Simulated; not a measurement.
**C3H11B: a reaction path by the nudged elastic band**

Aim: the minimum-energy path between two given structures and its highest point. Both ends were relaxed at PBE0-D4 in triple zeta.

Program: an electronic-structure code, Gaussian basis. Level of theory: PBE0-D4/def2-SVP. These are calculated values, not measurements.

23 further runs of the same task are left out: 1 that didn't finish, 22 set aside as unsound or not needed.

## (1) Where the work starts

The first end: 15 atoms, charge 0, spin multiplicity 1.

Atoms are counted from 1 here; the program's logs count them from 0.

Bond lengths: B1–C2 1.571 Å, B1–C3 1.570 Å, B1–C4 1.570 Å, C2–H7 1.101 Å, C2–H8 1.093 Å, C2–H9 1.093 Å, C3–H10 1.093 Å, C3–H11 1.101 Å, C3–H12 1.093 Å, C4–H13 1.101 Å, C4–H14 1.093 Å, C4–H15 1.093 Å, H5–H6 0.747 Å. Angles: C2–B1–C3 119.8°, C2–B1–C4 119.8°, C3–B1–C4 119.9°, B1–C2–H7 106.7°, B1–C2–H8 114.1°, B1–C2–H9 114.1°, H7–C2–H8 105.9°, H7–C2–H9 105.9°, H8–C2–H9 109.3°, B1–C3–H10 114.1°, B1–C3–H11 106.7°, B1–C3–H12 114.1°, H10–C3–H11 106.0°, H10–C3–H12 109.3°, H11–C3–H12 106.0°, B1–C4–H13 106.7°, B1–C4–H14 114.1°, B1–C4–H15 114.1° and more.

As a file:

```xyz
15
charge 0, multiplicity 1
B    -0.1315   -0.2790   -0.0748
C     1.1552   -1.0275    0.4263
C    -0.2729    0.1021   -1.5917
C    -1.3410   -0.0635    0.9033
H     1.4008    2.2044    0.7459
H     0.7960    2.5744    0.5118
H     0.9739   -2.1027    0.2775
H     2.0580   -0.7939   -0.1434
H     1.3576   -0.9022    1.4929
H    -0.9652    0.9256   -1.7828
H    -0.6990   -0.7759   -2.1003
H     0.6778    0.3061   -2.0902
H    -1.9604   -0.9713    0.8457
H    -1.0529    0.0376    1.9525
H    -1.9967    0.7659    0.6271
```

The second end:

```xyz
15
C3H11B
B    -0.6693    0.8971   -0.2270
C     1.9880   -0.9569    0.7875
C    -0.5214    0.4065   -1.6989
C    -1.6048    0.2386    0.8315
H     1.8352    0.1228    0.7936
H    -0.0776    1.8972    0.0927
H     1.1085   -1.4532    0.3779
H     2.8560   -1.1942    0.1733
H     2.1561   -1.3025    1.8070
H    -1.0532    1.1300   -2.3348
H    -0.9374   -0.5820   -1.9047
H     0.5164    0.4437   -2.0442
H    -1.9938   -0.7455    0.5618
H    -1.1377    0.1870    1.8199
H    -2.4652    0.9114    0.9643
```

## (2) The band at PBE0-D4/def2-SVP

File neb/in.yaml:

```yaml
crystal:
  periodic: [false, false, false]
  atoms:
    - {symbol: B, position_ang: [-0.131490, -0.278992, -0.074815]}
    - {symbol: C, position_ang: [1.155197, -1.027498, 0.426338]}
    - {symbol: C, position_ang: [-0.272858, 0.102096, -1.591651]}
    - {symbol: C, position_ang: [-1.340951, -0.063484, 0.903331]}
    - {symbol: H, position_ang: [1.400792, 2.204429, 0.745878]}
    - {symbol: H, position_ang: [0.796037, 2.574400, 0.511767]}
    - {symbol: H, position_ang: [0.973924, -2.102738, 0.277548]}
    - {symbol: H, position_ang: [2.057986, -0.793865, -0.143359]}
    - {symbol: H, position_ang: [1.357622, -0.902230, 1.492875]}
    - {symbol: H, position_ang: [-0.965169, 0.925638, -1.782828]}
    - {symbol: H, position_ang: [-0.699025, -0.775938, -2.100282]}
    - {symbol: H, position_ang: [0.677818, 0.306098, -2.090227]}
    - {symbol: H, position_ang: [-1.960405, -0.971348, 0.845664]}
    - {symbol: H, position_ang: [-1.052891, 0.037579, 1.952514]}
    - {symbol: H, position_ang: [-1.996686, 0.765853, 0.627147]}
basis:
  gaussian: {orbitals: def2-SVP}
hamiltonian: {xc: pbe0, dispersion: d4}
neb:
  images: 5
  climbing: true
  max_iterations: 40
  initial_path: idpp
  final_atoms:
    - {symbol: B, position_ang: [-0.669279, 0.897124, -0.226995]}
    - {symbol: C, position_ang: [1.987976, -0.956881, 0.787515]}
    - {symbol: C, position_ang: [-0.521368, 0.406497, -1.698939]}
    - {symbol: C, position_ang: [-1.604768, 0.238646, 0.831535]}
    - {symbol: H, position_ang: [1.835202, 0.122776, 0.793620]}
    - {symbol: H, position_ang: [-0.077626, 1.897163, 0.092740]}
    - {symbol: H, position_ang: [1.108544, -1.453209, 0.377882]}
    - {symbol: H, position_ang: [2.855975, -1.194228, 0.173283]}
    - {symbol: H, position_ang: [2.156120, -1.302497, 1.806982]}
    - {symbol: H, position_ang: [-1.053167, 1.130022, -2.334830]}
    - {symbol: H, position_ang: [-0.937380, -0.582025, -1.904708]}
    - {symbol: H, position_ang: [0.516434, 0.443684, -2.044153]}
    - {symbol: H, position_ang: [-1.993784, -0.745486, 0.561820]}
    - {symbol: H, position_ang: [-1.137734, 0.186995, 1.819876]}
    - {symbol: H, position_ang: [-2.465242, 0.911420, 0.964271]}
```

Launch:

```
dft run in.yaml --threads 4 --pin off --events-out ev --progress --plain --max-ram 9574MiB
```

Output:

```text
Functional definition: PBE0
  name "PBE0"
  cite "Adamo & Barone, J. Chem. Phys. 110, 6158 (1999) doi:10.1063/1.478522"
  cite "Perdew, Burke & Ernzerhof, Phys. Rev. Lett. 77, 3865 (1996) doi:10.1103/PhysRevLett.77.3865"
  parent pbe
  parameter a = 0.25
  parameter kappa = 0.804
  parameter beta = 0.06672455060314922
  exchange = (1 - a)*pbe_x(kappa = kappa, mu = beta*pi^2/3) + a*exact_x
  correlation = pbe_c(beta = beta)
1262 factors; integrals over basis functions are off by at most 3.4e-4 eV
mean field evaluation 1: about -3948.6059 eV, gradient 6.4e1 eV
mean field evaluation 2: about -3947.5100 eV, gradient 6.4e1 eV
mean field evaluation 4: about -3958.4835 eV, gradient 1.4e0 eV
mean field evaluation 8: about -3958.5162 eV, gradient 1.1e-2 eV
mean field -3958.51616498 eV, -145.4727858842 hartree, gradient 6.0e-6 eV, S^2 0.000000; 0 other end points of the search recorded, 0 dependent functions left out
the calculation of the forces begins
reference -3958.51619330 eV, -145.4727869252 hartree; 17, 17 occupied and 94, 94 virtual orbitals, 1262 factors
[... from here to the last solve, the lines of the solves are left out (113 solves) ...]
WARN: NEB end point (image 0): max|allowed force component| = 4.269e-1 eV/Å (the criterion of neb.relax_end_points is 1.000e-2). That is over neb.f_tol: it is no minimum, so the barrier can be far off. Relax it first
WARN: NEB end point (image 6): max|allowed force component| = 2.854e-1 eV/Å (the criterion of neb.relax_end_points is 1.000e-2). That is over neb.f_tol: it is no minimum, so the barrier can be far off. Relax it first
NEB iter   1: max|band force component| = 3.856e0 eV/Å  barrier→ = 6.5536 eV  barrier← = 6.7865 eV  Δτ_max = 0.2000 Å  (176 SCF iters)
NEB iter   2: max|band force component| = 4.576e0 eV/Å  barrier→ = 4.9856 eV  barrier← = 5.2184 eV  Δτ_max = 0.2000 Å  (139 SCF iters)
NEB iter   3: max|band force component| = 7.463e0 eV/Å  barrier→ = 4.0179 eV  barrier← = 4.2508 eV  Δτ_max = 0.1008 Å  (135 SCF iters)
NEB iter   4: max|band force component| = 3.641e0 eV/Å  barrier→ = 3.3992 eV  barrier← = 3.6320 eV  Δτ_max = 0.2000 Å  (135 SCF iters)
NEB iter   5: max|band force component| = 3.369e0 eV/Å  barrier→ = 2.6909 eV  barrier← = 2.9238 eV  Δτ_max = 0.2000 Å  (134 SCF iters)
NEB iter   6: max|band force component| = 2.922e0 eV/Å  barrier→ = 2.0706 eV  barrier← = 2.3035 eV  Δτ_max = 0.2000 Å  (131 SCF iters)
NEB iter   7: max|band force component| = 1.698e0 eV/Å  barrier→ = 1.2364 eV  barrier← = 1.4693 eV  Δτ_max = 0.2000 Å  (131 SCF iters)
NEB iter   8: max|band force component| = 4.704e0 eV/Å  barrier→ = 1.3381 eV  barrier← = 1.5710 eV  Δτ_max = 0.0996 Å  (131 SCF iters)
NEB iter   9: max|band force component| = 8.948e-1 eV/Å  barrier→ = 0.9664 eV  barrier← = 1.1993 eV  Δτ_max = 0.0866 Å  (132 SCF iters)
NEB iter  10: max|band force component| = 7.499e-1 eV/Å  barrier→ = 0.9111 eV  barrier← = 1.1439 eV  Δτ_max = 0.1323 Å  (131 SCF iters)
NEB iter  11: max|band force component| = 5.358e-1 eV/Å  barrier→ = 0.7757 eV  barrier← = 1.0085 eV  CI = image 3  Δτ_max = 0.0884 Å  (125 SCF iters)
NEB iter  12: max|band force component| = 1.894e-1 eV/Å  barrier→ = 0.7986 eV  barrier← = 1.0314 eV  CI = image 3  Δτ_max = 0.0661 Å  (129 SCF iters)
NEB iter  13: max|band force component| = 7.719e-2 eV/Å  barrier→ = 0.7929 eV  barrier← = 1.0257 eV  CI = image 3  Δτ_max = 0.0471 Å  (131 SCF iters)
NEB iter  14: max|band force component| = 7.914e-2 eV/Å  barrier→ = 0.7911 eV  barrier← = 1.0239 eV  CI = image 3  Δτ_max = 0.0235 Å  (130 SCF iters)
1262 factors; integrals over basis functions are off by at most 9.0e-4 eV
mean field -3957.70916478 eV, -145.4431291739 hartree, gradient 2.7e-6 eV, S^2 0.000000; 0 other end points of the search recorded, 0 dependent functions left out
the calculation of the forces begins
reference -3957.70919068 eV, -145.4431301260 hartree; 17, 17 occupied and 94, 94 virtual orbitals, 1262 factors
NEB iter  15: max|band force component| = 1.929e-2 eV/Å  barrier→ = 0.7906 eV  barrier← = 1.0235 eV  CI = image 3  CI's point: of a kind that is not told: the force calls were inconclusive, a negative curvature could not be distinguished from the path's own, the only one lies far off the path, or fixed occupations may fill a level only in part  Δτ_max = 0.0000 Å  (863 SCF iters)
Total energy: -3957.92265410 eV, -145.4509747620 hartree
Atom 0 at    -0.077615     0.347516    -0.010452 Å, force    -0.015905     0.011412     0.002520 eV/Å
Atom 1 at     1.297493    -0.649395     0.512249 Å, force     0.015958    -0.011481     0.015736 eV/Å
Atom 2 at    -0.206186     0.234421    -1.598698 Å, force    -0.002167     0.019038     0.004544 eV/Å
Atom 3 at    -1.308464     0.064708     0.968152 Å, force     0.001779     0.019914    -0.000168 eV/Å
Atom 4 at     1.026294     0.756384     0.494304 Å, force     0.004185     0.001444    -0.005994 eV/Å
Atom 5 at     0.342650     1.564200     0.251628 Å, force     0.006692    -0.015651     0.000989 eV/Å
Atom 6 at     0.816410    -1.605405     0.263095 Å, force    -0.015073    -0.002234    -0.011025 eV/Å
Atom 7 at     2.223948    -0.578452    -0.076975 Å, force     0.001463     0.007892     0.005206 eV/Å
Atom 8 at     1.537278    -0.671301     1.586285 Å, force     0.001742     0.008943    -0.005851 eV/Å
Atom 9 at    -0.997982     0.897054    -1.983799 Å, force     0.005538    -0.007742    -0.001201 eV/Å
Atom 10 at    -0.483112    -0.794312    -1.886654 Å, force    -0.002267    -0.009798    -0.002204 eV/Å
Atom 11 at     0.721861     0.483930    -2.137922 Å, force    -0.001369    -0.001181    -0.001503 eV/Å
Atom 12 at    -1.664995    -0.972264     0.843653 Å, force    -0.001699    -0.010585    -0.002467 eV/Å
Atom 13 at    -1.066395     0.198629     2.034897 Å, force    -0.002262    -0.001203    -0.000770 eV/Å
Atom 14 at    -2.161285     0.724288     0.740138 Å, force     0.003386    -0.008768     0.002188 eV/Å
Dipole moment:     0.292379    -0.032627     0.123997 e Å
```

It took 2.2 min on 4 threads of Arm Neoverse V2, shared host.

The last band:

```csv
image,path (Å),energy (eV),B1–H6 (Å),C2–H5 (Å),B1–C2 (Å),H5–H6 (Å)
0,0.00,0.000,3.06,3.26,1.57,0.75
1,0.78,0.018,2.47,2.69,1.58,0.76
2,1.55,0.226,1.82,2.12,1.60,0.78
3,2.33,0.791,1.31,1.43,1.78,1.09
4,3.18,-0.004,1.22,1.12,2.41,1.73
5,4.02,-0.222,1.22,1.10,2.97,2.25
6,4.87,-0.233,1.21,1.09,3.40,2.70
```

The highest image, 3:

```xyz
15
C3H11B
B    -0.07762    0.34752   -0.01045
C     1.29749   -0.64939    0.51225
C    -0.20619    0.23442   -1.59870
C    -1.30846    0.06471    0.96815
H     1.02629    0.75638    0.49430
H     0.34265    1.56420    0.25163
H     0.81641   -1.60540    0.26310
H     2.22395   -0.57845   -0.07698
H     1.53728   -0.67130    1.58628
H    -0.99798    0.89705   -1.98380
H    -0.48311   -0.79431   -1.88665
H     0.72186    0.48393   -2.13792
H    -1.66500   -0.97226    0.84365
H    -1.06639    0.19863    2.03490
H    -2.16128    0.72429    0.74014
```

## (3) What came out

| quantity | value |
| --- | --- |
| PBE0-D4/def2-SVP, 15 iterations | highest 0.791 eV (image 3), last end -0.233 eV |
| from earlier runs: barrier over the separately found saddle, CCSD(T)/def2-TZVPP | 1.108 eV |

In words: The highest image lies 0.791 eV above the first end, and it climbed, so it estimates the saddle. The ends are not quite minima at this level (largest force component 0.43 eV/Å), so the heights are unreliable: relaxing the first end would lower it and raise the barrier above it. The highest image is 0.317 eV below the CCSD(T) barrier in triple zeta, which comes from separate runs on the saddle.
